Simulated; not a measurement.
# CH4ClGe radical: a spread of methods and bases, part 2 of 2

Gaussian basis; the settings change from run to run.

## Step 7: LC-wPBE/def2-SVP

This run has coordinates scaled by 1.25.

File in.yaml:

```yaml
crystal:
  periodic: [false, false, false]
  atoms:
    - {symbol: C, position_ang: [-1.273947, -0.084935, -0.771850]}
    - {symbol: Ge, position_ang: [0.677831, -0.142285, 0.603300]}
    - {symbol: Cl, position_ang: [2.486460, 1.600912, -0.421356]}
    - {symbol: H, position_ang: [-1.398028, -0.876840, -1.864243]}
    - {symbol: H, position_ang: [-2.265337, 0.814560, -0.562317]}
    - {symbol: H, position_ang: [0.320321, 0.462465, 2.386232]}
    - {symbol: H, position_ang: [1.529075, -1.858877, 0.572984]}
basis:
  gaussian: {orbitals: def2-SVP}
magnetization: {spin_polarized: true, initial_magnetization: 1}
hamiltonian: {xc: {name: LC-wPBE}}
output: {forces: true}
```

On the command line:

```bash
$ dft run in.yaml --threads 4 --pin off --events-out ev --progress --plain --max-ram 10444MiB
```

Log, shortened:

```text
Functional definition: LC-wPBE
  name "LC-wPBE"
  cite "Vydrov & Scuseria, J. Chem. Phys. 125, 234109 (2006) doi:10.1063/1.2409292"
  cite "Heyd & Scuseria, J. Chem. Phys. 120, 7274 (2004) doi:10.1063/1.1668634"
  cite "Ernzerhof & Perdew, J. Chem. Phys. 109, 3313 (1998) doi:10.1063/1.476928"
  cite "Perdew, Burke & Ernzerhof, Phys. Rev. Lett. 77, 3865 (1996) doi:10.1103/PhysRevLett.77.3865"
  parent pbe
[...]
936 factors; their error is unknown
268 factors; integrals over basis functions are off by at most 3.2e-5 eV
[...]
mean field -70113.06089368 eV, -2576.6074635032 hartree, gradient 7.1e-5 eV, S^2 0.770609; 0 other end points of the search recorded, 0 dependent functions left out
[...]
reference -70113.06089369 eV, -2576.6074635034 hartree; 30, 29 occupied and 54, 55 virtual orbitals, 936 factors
Total energy: -70113.06089369 eV, -2576.6074635034 hartree
Atom 0 at    -1.273947    -0.084935    -0.771850 Å, force    -1.039455     0.231143    -0.990165 eV/Å
Atom 1 at     0.677831    -0.142285     0.603300 Å, force    -0.144806     0.212817    -0.368956 eV/Å
Atom 2 at     2.486460     1.600912    -0.421356 Å, force    -2.237999    -2.160657     1.272326 eV/Å
Atom 3 at    -1.398028    -0.876840    -1.864243 Å, force     0.610344     2.785767     3.896722 eV/Å
Atom 4 at    -2.265337     0.814560    -0.562317 Å, force     3.634974    -3.113443    -0.643846 eV/Å
Atom 5 at     0.320321     0.462465     2.386232 Å, force     0.645056    -1.007094    -3.168219 eV/Å
Atom 6 at     1.529075    -1.858877     0.572984 Å, force    -1.468114     3.051466     0.002138 eV/Å
Dipole moment:    -0.659093    -0.541480     0.253342 e Å
```

Wall time 1.8 s (4 threads of AMD EPYC 7B13, shared host).

Largest force 4.829 eV/Å, dipole 4.27 D, ⟨S²⟩ 0.771.

## Step 8: wB97X/def2-TZVP

Options: multiplicity 4, atoms shaken by 0.03 Å, density fitting with cc-pVTZ-jkfit.

File in.yaml:

```yaml
crystal:
  periodic: [false, false, false]
  atoms:
    - {symbol: C, position_ang: [-1.060511, -0.046526, -0.621461]}
    - {symbol: Ge, position_ang: [0.547542, -0.143174, 0.514060]}
    - {symbol: Cl, position_ang: [2.008306, 1.294966, -0.359077]}
    - {symbol: H, position_ang: [-1.129257, -0.638420, -1.524286]}
    - {symbol: H, position_ang: [-1.791395, 0.613308, -0.447834]}
    - {symbol: H, position_ang: [0.207087, 0.390472, 1.938482]}
    - {symbol: H, position_ang: [1.289751, -1.495606, 0.402567]}
basis:
  gaussian: {orbitals: def2-TZVP, fitting: {mean_field: cc-pVTZ-jkfit}}
magnetization: {spin_polarized: true, initial_magnetization: 3}
hamiltonian: {xc: {name: wB97X}}
output: {forces: true}
```

Launched as before.

Log, shortened:

```text
Functional definition: wB97X
  name "wB97X"
  cite "Chai & Head-Gordon, J. Chem. Phys. 128, 084106 (2008) doi:10.1063/1.2834918"
  cite "Becke, J. Chem. Phys. 107, 8554 (1997) doi:10.1063/1.475007"
[...]
  # The coefficients of nought are those of the uniform gas.
[...]
      + exact_x_lr(omega)
[...]
      + integral(e_c_pw_opposite_spin*poly(b97_u_opposite, 1, cos1, cos2, cos3, cos4))
527 factors; integrals over basis functions are off by at most 3.7e-1 eV
527 factors; integrals over basis functions are off by at most 7.9e-7 eV
[...]
mean field -70136.94845863 eV, -2577.4853153236 hartree, gradient 5.0e-9 eV, S^2 3.762704; 6 other end points of the search recorded, 0 dependent functions left out
[...]
reference -70136.94843466 eV, -2577.4853144427 hartree; 31, 28 occupied and 109, 112 virtual orbitals, 527 factors
Total energy: -70136.94843466 eV, -2577.4853144427 hartree
Atom 0 at    -1.060511    -0.046526    -0.621461 Å, force     2.727536    -2.281934    -0.829243 eV/Å
Atom 1 at     0.547542    -0.143174     0.514060 Å, force    -2.458725    -2.847556     1.631422 eV/Å
Atom 2 at     2.008306     1.294966    -0.359077 Å, force     3.501900     3.763868    -2.438659 eV/Å
Atom 3 at    -1.129257    -0.638420    -1.524286 Å, force    -0.038605    -0.174679     0.055704 eV/Å
Atom 4 at    -1.791395     0.613308    -0.447834 Å, force    -2.775002     2.413208     0.757090 eV/Å
Atom 5 at     0.207087     0.390472     1.938482 Å, force    -0.430145    -0.493753     0.442558 eV/Å
Atom 6 at     1.289751    -1.495606     0.402567 Å, force    -0.526959    -0.379154     0.381129 eV/Å
Dipole moment:     0.029373     0.200136    -0.208316 e Å
```

Run time: 33 s. Hardware: 4 threads of AMD EPYC 7B13, shared host; peak memory 0.55 GiB.

Largest force 5.690 eV/Å, dipole 1.39 D, ⟨S²⟩ 3.763.

## Step 9: r2SCAN0/STO-3G

Options: charge -1, multiplicity 1, finite nuclei, D4 dispersion, the search for lower states set to light.

File in.yaml:

```yaml
crystal:
  periodic: [false, false, false]
  atoms:
    - {symbol: C, position_ang: [-1.019157, -0.067948, -0.617480]}
    - {symbol: Ge, position_ang: [0.542265, -0.113828, 0.482640]}
    - {symbol: Cl, position_ang: [1.989168, 1.280729, -0.337085]}
    - {symbol: H, position_ang: [-1.118422, -0.701472, -1.491394]}
    - {symbol: H, position_ang: [-1.812269, 0.651648, -0.449854]}
    - {symbol: H, position_ang: [0.256257, 0.369972, 1.908986]}
    - {symbol: H, position_ang: [1.223260, -1.487101, 0.458387]}
basis:
  gaussian: {orbitals: STO-3G, nuclear_model: gaussian}
total_charge: -1
hamiltonian: {xc: {name: r2SCAN0}, dispersion: d4}
scf: {lower_state_search: light}
```

Launched as before.

Log, shortened:

```text
Functional definition: r2SCAN0
  name "r2SCAN0"
  cite "Bursch, Neugebauer, Ehlert & Grimme, J. Chem. Phys. 156, 134105 (2022) doi:10.1063/5.0086040"
  cite "Furness, Kaplan, Ning, Perdew & Sun, J. Phys. Chem. Lett. 11, 8208 (2020) doi:10.1021/acs.jpclett.0c02405"
  cite "Furness, Kaplan, Ning, Perdew & Sun, J. Phys. Chem. Lett. 11, 9248 (2020) doi:10.1021/acs.jpclett.0c03077"
  parent r2scan
[...]
400 factors; integrals over basis functions are off by at most 1.6e-5 eV
[...]
mean field -69341.11048138 eV, -2548.2388090980 hartree, gradient 6.6e-6 eV, S^2 0.000000; 0 other end points of the search recorded, 0 dependent functions left out
reference -69341.11048558 eV, -2548.2388092521 hartree; 30, 30 occupied and 6, 6 virtual orbitals, 400 factors
Total energy: -69341.15659826 eV, -2548.2405038619 hartree
```

Wall time 0.65 s (4 threads of AMD EPYC 7B13, shared host).

## Step 10: wB97M-V/6-31G*

Options: charge -1, multiplicity 1, atoms shaken by 0.03 Å, density fitting with cc-pVTZ-jkfit, high accuracy.

File in.yaml:

```yaml
crystal:
  periodic: [false, false, false]
  atoms:
    - {symbol: C, position_ang: [-1.046834, -0.112539, -0.624355]}
    - {symbol: Ge, position_ang: [0.540686, -0.083422, 0.498514]}
    - {symbol: Cl, position_ang: [1.954130, 1.247254, -0.385913]}
    - {symbol: H, position_ang: [-1.159478, -0.725364, -1.477208]}
    - {symbol: H, position_ang: [-1.794657, 0.647427, -0.426418]}
    - {symbol: H, position_ang: [0.229183, 0.368425, 1.883005]}
    - {symbol: H, position_ang: [1.223534, -1.498991, 0.474005]}
basis:
  gaussian: {orbitals: "6-31G*", fitting: {mean_field: cc-pVTZ-jkfit}}
total_charge: -1
hamiltonian: {xc: {name: wB97M-V}}
accuracy: high
```

Same command.

Log, shortened:

```text
Functional definition: wB97M-V
  name "wB97M-V"
  cite "Mardirossian & Head-Gordon, J. Chem. Phys. 144, 214110 (2016) doi:10.1063/1.4952647"
  cite "Becke, J. Chem. Phys. 107, 8554 (1997) doi:10.1063/1.475007"
  cite "Vydrov & Van Voorhis, J. Chem. Phys. 133, 244103 (2010) doi:10.1063/1.3521275"
  # Of w^i u^j: cxij and so on, Table III.
[...]
  gx(w, u) = 1 - cx + cx01*u + cx10*w
  gss(w, u) = css00 + css04*u^4 + css10*w + css20*w^2 + css43*w^4*u^3
  gos(w, u) = cos00 + cos10*w + (cos20 + cos21*u)*w^2 + (cos60 + cos61*u)*w^6
[...]
      + integral(e_c_pw_mod_opposite_spin*gos(b97_w_opposite, b97_u_opposite)) + vv10(b, c)
527 factors; integrals over basis functions are off by at most 1.5e-1 eV
527 factors; integrals over basis functions are off by at most 7.1e-7 eV
[...]
mean field -70130.03826998 eV, -2577.2313705745 hartree, gradient 2.8e-8 eV, S^2 0.000000; 0 other end points of the search recorded, 0 dependent functions left out
reference -70130.03827458 eV, -2577.2313707435 hartree; 30, 30 occupied and 47, 47 virtual orbitals, 527 factors
Total energy: -70130.03827458 eV, -2577.2313707435 hartree
```

It took 8 s on 4 threads of AMD EPYC 7B13, shared host; peak memory 0.44 GiB.

## Step 11: The runs in one table

```tsv
level	charge	multiplicity	geometry	functions	energy (eV)	time
RPA/def2-SVPD	0	2	relaxed	117	-70080.552	3 s
revPBE0/x2c-TZVPPall	0	2	shaken	177	-70767.685	3.8 s
wB97M-V/aug-cc-pVTZ	0	2	shaken, point charge	247	-70139.384	17 s
PBE0-DH/cc-pVTZ-DK	0	2	relaxed	163	-70759.330	16 s
CAM-B3LYP/6-31G*	1	1	shaken	77	-70124.909	1.2 s
LC-wPBE/def2-SVP	0	2	scaled	84	-70113.061	1.8 s
wB97X/def2-TZVP	0	4	shaken	140	-70136.948	33 s
r2SCAN0/STO-3G	-1	1	relaxed	36	-69341.157	0.65 s
wB97M-V/6-31G*	-1	1	shaken	77	-70130.038	8 s
```

## Step 12: What came out

What follows sums up all 2 parts.

| quantity | value |
| --- | --- |
| runs | 9 |
| quickest | r2SCAN0/STO-3G, 0.65 s |
| slowest | wB97X/def2-TZVP, 33 s |
| spread of total energies, same state and geometry | 678.8 eV |

**Reading.** Run time spans a factor of 50, from r2SCAN0/STO-3G to wB97X/def2-TZVP. The jobs differ in tasks and options as well as level. Total energies at one charge and spin differ by 679 eV between levels, so only differences within one level mean anything. Some of these runs are scalar-relativistic and others not, which shifts the totals of all-electron atoms past neon by eV; core potentials, where a basis has them, take the core out of the total altogether. At the PBE0-D4/def2-TZVP geometry and in the same state, runs without warnings or point charges leave forces up to 0.28 eV/Å (PBE0-DH/cc-pVTZ-DK), against 11.3 eV/Å where the atoms were moved.
